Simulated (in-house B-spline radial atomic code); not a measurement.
# Np⁵¹⁺: excited configurations

Aim: the energies of several excited configurations of Np⁵¹⁺ above a reference configuration, each from its own self-consistent run.

Method: Dirac-Hartree-Fock, average of configuration, Fermi nucleus, basis-set limit. Code: in-house B-spline radial atomic code version 1.

## (1) What is computed

```
element       : neptunium (Z = 93)
charge        : +51
electrons     : 42
configuration : [Kr] 4d6
Hamiltonian   : Dirac-Coulomb
nucleus       : Fermi, rms radius 5.744 fm
```

Outer shells as boxes (Hund's rule):

[Kr] 4d6
```
[Kr] core
4d [↑↓][↑ ][↑ ][↑ ][↑ ]
```

The boxes draw the filling by Hund's rule, which heavy ions in jj coupling don't follow; these runs average over all states of the configuration.

The run's settings:

```ini
Z = 93
electrons = 42.0
configuration = [Kr] 4d6
hamiltonian = dirac
method = hf
spin_polarised = False
nucleus = fermi
rms_radius = 5.743554869145866
mass_number = 237
atomic_mass = 237.04817164
speed_of_light = 137.035999084
```

The reference is known from an earlier run: -26984.675473 hartree in all. Up to eight levels, counted from the top:

```csv
orbital,occupation,energy (eV),<r> (bohr)
3p3/2,4,-6999.56,0.1521
3d3/2,4,-6430.49,0.1312
3d5/2,6,-6236.28,0.1364
4s1/2,2,-3766.97,0.2926
4p1/2,2,-3595.30,0.2882
4p3/2,4,-3286.05,0.3146
4d3/2,2.4,-3033.16,0.3023
4d5/2,3.6,-2971.53,0.3097
```

## (2) Configuration [Kr] 4d5 7d1

The settings differ from step 1 so:

```diff
@@ -2,3 +2,3 @@
 electrons = 42.0
-configuration = [Kr] 4d6
+configuration = [Kr] 4d5 7d1
 hamiltonian = dirac
```

From the run's result record (rounded, not every field):

```text
{
  "status": "converged",
  "scf [iteration, energy, orbital gradient]": [
    [1, -26749.7525245, 12.4],
    [2, -26902.4308051, 1.65],
    [3, -26905.2974449, 0.697],
    [4, -26905.8207449, 0.295],
    [5, -26905.9343421, 0.0449],
    [6, -26905.9369384, 0.00036],
    [7, -26905.9369385, 7.63e-06],
    [8, -26905.9369385, 1.04e-07]
  ],
  "energy [hartree]": {"total": -26905.9369385, "kinetic": 33499.3104178, "nuclear": -65457.9540059, "coulomb": 5415.93581377, "exact_exchange": -363.229164177},
  "breit [hartree]": {"gaunt": 42.49184, "retardation": -4.401025, "frequency_dependence": -1.064719},
  "qed [hartree]": {"self_energy": 35.5142, "uehling": -9.005234, "wichmann_kroll": 0.4853155},
  "total_with_corrections [hartree]": -26841.8795694,
  "orbitals [hartree, bohr; first row names the columns]": [
    ["name", "occ", "eps", "<r>"],
    ["1s1/2", 2.0, -4491.1696, 0.01344],
    ["2s1/2", 2.0, -928.77555, 0.055564],
    ["2p1/2", 2.0, -898.49207, 0.044984],
    ["2p3/2", 4.0, -749.7971, 0.055287],
    ["3s1/2", 2.0, -308.60574, 0.14318],
    ["3p1/2", 2.0, -295.11234, 0.13441],
    ["3p3/2", 4.0, -259.51593, 0.15192],
    ["3d3/2", 4.0, -238.66567, 0.13107],
    ["3d5/2", 6.0, -231.51049, 0.13623],
    ["4s1/2", 2.0, -140.15018, 0.29166],
    ["4p1/2", 2.0, -133.82365, 0.28722],
    ["4p3/2", 4.0, -122.36576, 0.31341],
    ["4d3/2", 2.0, -113.21512, 0.30084],
    ["4d5/2", 3.0, -110.92686, 0.30813],
    ["7d3/2", 0.4, -31.511319, 1.1838],
    ["7d5/2", 0.6, -31.193284, 1.1964]
  ],
  "sum_r [bohr^k]": {"-1": 704.0064, "1": 8.082453, "2": 3.384896},
  "energy_minus_base [hartree]": 78.7385348,
  "energy_minus_base_with_corrections [hartree]": 78.6706903
}
```

Wall time 0.96 s (1 thread, shared host).

energy_minus_base is the energy less that of the reference run.

## (3) Configuration [Ar] 3d9 4s2 4p6 4d6 6s1

The settings differ from step 2 so:

```diff
@@ -2,3 +2,3 @@
 electrons = 42.0
-configuration = [Kr] 4d5 7d1
+configuration = [Ar] 3d9 4s2 4p6 4d6 6s1
 hamiltonian = dirac
```

From the record:

```text
{
  "status": "converged",
  "scf [iteration, energy, orbital gradient]": [
    [1, -26647.423515, 12.4],
    [2, -26800.0507523, 1.49],
    [3, -26802.8421785, 0.628],
    [4, -26803.3524813, 0.266],
    [5, -26803.4640631, 0.0396],
    [6, -26803.4664972, 0.000354],
    [7, -26803.4664974, 7.06e-06],
    [8, -26803.4664974, 8.88e-08]
  ],
  "energy [hartree]": {"total": -26803.4664974, "kinetic": 33407.8133398, "nuclear": -65200.6761423, "coulomb": 5345.35064386, "exact_exchange": -355.954338796},
  "breit [hartree]": {"gaunt": 42.27734, "retardation": -4.379222, "frequency_dependence": -1.064289},
  "qed [hartree]": {"self_energy": 35.56521, "uehling": -9.018424, "wichmann_kroll": 0.4859957},
  "total_with_corrections [hartree]": -26739.5628522,
  "orbitals [hartree, bohr; first row names the columns]": [
    ["name", "occ", "eps", "<r>"],
    ["1s1/2", 2.0, -4494.154, 0.01344],
    ["2s1/2", 2.0, -931.7253, 0.055545],
    ["2p1/2", 2.0, -901.46398, 0.044968],
    ["2p3/2", 4.0, -752.70674, 0.055257],
    ["3s1/2", 2.0, -310.24691, 0.14281],
    ["3p1/2", 2.0, -296.80474, 0.13403],
    ["3p3/2", 4.0, -260.97471, 0.15144],
    ["3d3/2", 3.6, -240.67042, 0.13037],
    ["3d5/2", 5.4, -233.44971, 0.13549],
    ["4s1/2", 2.0, -140.54711, 0.29045],
    ["4p1/2", 2.0, -134.26895, 0.28591],
    ["4p3/2", 4.0, -122.68714, 0.31201],
    ["4d3/2", 2.4, -113.50283, 0.29933],
    ["4d5/2", 3.6, -111.18159, 0.30663],
    ["6s1/2", 1.0, -50.471332, 0.77659]
  ],
  "sum_r [bohr^k]": {"-1": 701.2403, "1": 7.808883, "2": 2.533056},
  "energy_minus_base [hartree]": 181.208976,
  "energy_minus_base_with_corrections [hartree]": 180.987408
}
```

Wall time 0.88 s (1 thread, shared host).

## (4) Run with [Ar] 3d9 4s2 4p6 4d6 8f1

The settings differ from step 3 so:

```diff
@@ -2,3 +2,3 @@
 electrons = 42.0
-configuration = [Ar] 3d9 4s2 4p6 4d6 6s1
+configuration = [Ar] 3d9 4s2 4p6 4d6 8f1
 hamiltonian = dirac
```

From the record:

```text
{
  "status": "converged",
  "scf [iteration, energy, orbital gradient]": [
    [1, -26618.7344537, 12.4],
    [2, -26772.1734049, 1.49],
    [3, -26774.9065748, 0.631],
    [4, -26775.408317, 0.268],
    [5, -26775.5187405, 0.0394],
    [6, -26775.5210786, 0.000369],
    [7, -26775.5210788, 7.36e-06],
    [8, -26775.5210788, 1.1e-07]
  ],
  "energy [hartree]": {"total": -26775.5210788, "kinetic": 33370.9241688, "nuclear": -65106.1394955, "coulomb": 5315.35292475, "exact_exchange": -355.658676918},
  "breit [hartree]": {"gaunt": 42.24056, "retardation": -4.374482, "frequency_dependence": -1.064955},
  "qed [hartree]": {"self_energy": 35.52899, "uehling": -9.009126, "wichmann_kroll": 0.4855247},
  "total_with_corrections [hartree]": -26711.6775931,
  "orbitals [hartree, bohr; first row names the columns]": [
    ["name", "occ", "eps", "<r>"],
    ["1s1/2", 2.0, -4495.0334, 0.01344],
    ["2s1/2", 2.0, -932.5097, 0.055544],
    ["2p1/2", 2.0, -902.27657, 0.044966],
    ["2p3/2", 4.0, -753.50313, 0.055254],
    ["3s1/2", 2.0, -310.95944, 0.1428],
    ["3p1/2", 2.0, -297.536, 0.13401],
    ["3p3/2", 4.0, -261.69694, 0.15142],
    ["3d3/2", 3.6, -241.40593, 0.13035],
    ["3d5/2", 5.4, -234.18211, 0.13546],
    ["4s1/2", 2.0, -141.19157, 0.29042],
    ["4p1/2", 2.0, -134.93172, 0.28581],
    ["4p3/2", 4.0, -123.33971, 0.31187],
    ["4d3/2", 2.4, -114.16482, 0.29917],
    ["4d5/2", 3.6, -111.84051, 0.30646],
    ["8f5/2", 0.42857, -22.564563, 1.6132],
    ["8f7/2", 0.57143, -22.494805, 1.6187]
  ],
  "sum_r [bohr^k]": {"-1": 700.2236, "1": 8.646516, "2": 4.80285},
  "energy_minus_base [hartree]": 209.154394,
  "energy_minus_base_with_corrections [hartree]": 208.872667
}
```

Wall time 1.2 s (1 thread, shared host).

## (5) Configuration [Ar] 3d10 4s2 4p5 4d6 8g1

The settings differ from step 4 so:

```diff
@@ -2,3 +2,3 @@
 electrons = 42.0
-configuration = [Ar] 3d9 4s2 4p6 4d6 8f1
+configuration = [Ar] 3d10 4s2 4p5 4d6 8g1
 hamiltonian = dirac
```

From the record:

```text
{
  "status": "converged",
  "scf [iteration, energy, orbital gradient]": [
    [1, -26725.8547087, 13.9],
    [2, -26878.1011489, 1.69],
    [3, -26881.1739, 0.71],
    [4, -26881.7273717, 0.298],
    [5, -26881.8453407, 0.0469],
    [6, -26881.8482505, 0.000574],
    [7, -26881.8482508, 5.82e-06],
    [8, -26881.8482508, 6.29e-08]
  ],
  "energy [hartree]": {"total": -26881.8482508, "kinetic": 33460.148159, "nuclear": -65383.9746556, "coulomb": 5403.03564098, "exact_exchange": -361.057395128},
  "breit [hartree]": {"gaunt": 42.36758, "retardation": -4.383653, "frequency_dependence": -1.056205},
  "qed [hartree]": {"self_energy": 35.49013, "uehling": -9.002722, "wichmann_kroll": 0.4851382},
  "total_with_corrections [hartree]": -26817.9109978,
  "orbitals [hartree, bohr; first row names the columns]": [
    ["name", "occ", "eps", "<r>"],
    ["1s1/2", 2.0, -4491.8273, 0.01344],
    ["2s1/2", 2.0, -929.10967, 0.05556],
    ["2p1/2", 2.0, -898.86223, 0.044982],
    ["2p3/2", 4.0, -750.12324, 0.055286],
    ["3s1/2", 2.0, -308.8369, 0.14318],
    ["3p1/2", 2.0, -295.32822, 0.13453],
    ["3p3/2", 4.0, -259.73121, 0.1521],
    ["3d3/2", 4.0, -238.9278, 0.13105],
    ["3d5/2", 6.0, -231.7714, 0.13622],
    ["4s1/2", 2.0, -140.19545, 0.29164],
    ["4p1/2", 1.6667, -134.09822, 0.28705],
    ["4p3/2", 3.3333, -122.65069, 0.31314],
    ["4d3/2", 2.4, -113.33672, 0.30086],
    ["4d5/2", 3.6, -111.04998, 0.30811],
    ["8g7/2", 0.44444, -21.688347, 1.6019],
    ["8g9/2", 0.55556, -21.659666, 1.6045]
  ],
  "sum_r [bohr^k]": {"-1": 703.2109, "1": 8.494553, "2": 4.702949},
  "energy_minus_base [hartree]": 102.827223,
  "energy_minus_base_with_corrections [hartree]": 102.639262
}
```

Wall time 1.3 s (1 thread, shared host).

## (6) [Ar] 3d10 4s2 4p5 4d6 8d1

The settings differ from step 5 so:

```diff
@@ -2,3 +2,3 @@
 electrons = 42.0
-configuration = [Ar] 3d10 4s2 4p5 4d6 8g1
+configuration = [Ar] 3d10 4s2 4p5 4d6 8d1
 hamiltonian = dirac
```

From the record:

```text
{
  "status": "converged",
  "scf [iteration, energy, orbital gradient]": [
    [1, -26728.1085132, 13.9],
    [2, -26880.1520407, 1.67],
    [3, -26883.1001702, 0.702],
    [4, -26883.6346053, 0.296],
    [5, -26883.7495307, 0.0457],
    [6, -26883.7522645, 0.000567],
    [7, -26883.7522648, 5.49e-06],
    [8, -26883.7522648, 5.77e-08]
  ],
  "energy [hartree]": {"total": -26883.7522648, "kinetic": 33462.3387206, "nuclear": -65388.287998, "coulomb": 5403.29876681, "exact_exchange": -361.101754283},
  "breit [hartree]": {"gaunt": 42.37737, "retardation": -4.385579, "frequency_dependence": -1.056219},
  "qed [hartree]": {"self_energy": 35.49009, "uehling": -9.002645, "wichmann_kroll": 0.4851341},
  "total_with_corrections [hartree]": -26819.8071486,
  "orbitals [hartree, bohr; first row names the columns]": [
    ["name", "occ", "eps", "<r>"],
    ["1s1/2", 2.0, -4491.7795, 0.01344],
    ["2s1/2", 2.0, -929.07352, 0.05556],
    ["2p1/2", 2.0, -898.82248, 0.044982],
    ["2p3/2", 4.0, -750.08752, 0.055287],
    ["3s1/2", 2.0, -308.83666, 0.14319],
    ["3p1/2", 2.0, -295.32486, 0.13454],
    ["3p3/2", 4.0, -259.73324, 0.15211],
    ["3d3/2", 4.0, -238.92311, 0.13106],
    ["3d5/2", 6.0, -231.7685, 0.13623],
    ["4s1/2", 2.0, -140.21181, 0.29164],
    ["4p1/2", 1.6667, -134.11416, 0.28705],
    ["4p3/2", 3.3333, -122.66639, 0.31315],
    ["4d3/2", 2.4, -113.35254, 0.30086],
    ["4d5/2", 3.6, -111.06585, 0.30811],
    ["8d3/2", 0.4, -23.700794, 1.5909],
    ["8d5/2", 0.6, -23.493593, 1.6055]
  ],
  "sum_r [bohr^k]": {"-1": 703.2573, "1": 8.491051, "2": 4.659298},
  "energy_minus_base [hartree]": 100.923209,
  "energy_minus_base_with_corrections [hartree]": 100.743111
}
```

Wall time 1.1 s (1 thread, shared host).

## (7) The excitation energies

| net move | configuration | energy above the reference (eV) | with Breit, QED, recoil (eV) | largest <r> (bohr) |
| --- | --- | --- | --- | --- |
| 4d → 7d | [Kr] 4d5 7d1 | 2142.58 | 2140.74 | 1.20 |
| 4p → 8d | [Ar] 3d10 4s2 4p5 4d6 8d1 | 2746.26 | 2741.36 | 1.61 |
| 4p → 8g | [Ar] 3d10 4s2 4p5 4d6 8g1 | 2798.07 | 2792.96 | 1.60 |
| 3d → 6s | [Ar] 3d9 4s2 4p6 4d6 6s1 | 4930.95 | 4924.92 | 0.777 |
| 3d → 8f | [Ar] 3d9 4s2 4p6 4d6 8f1 | 5691.38 | 5683.71 | 1.62 |

Quantum defects of the promoted electron, δ = n − ζ/√(−2ε) with ζ = 52 and ε its orbital energy in hartree:

| promotion | δ |
| --- | --- |
| 4d → 7d | 0.430 |
| 4p → 8d | 0.427 |
| 4p → 8g | 0.102 |
| 3d → 6s | 0.824 |
| 3d → 8f | 0.253 |

**Reading.** The energies run from 2142.58 eV (4d → 7d) to 5691.38 eV (3d → 8f). Koopmans' estimate of the ionisation threshold is 2971.53 eV; 2 configurations exceed it by over 2 % and could autoionise. Of those tabulated, the defect is largest for 6s (0.82) and least for 8g (0.10). Two partly filled shells share a symmetry and can mix in the average, which may lower the energy, for: 4d → 7d; 4p → 8d; 3d → 6s; 3d → 8f. These are averages over configurations, without correlation, not spectroscopic levels.
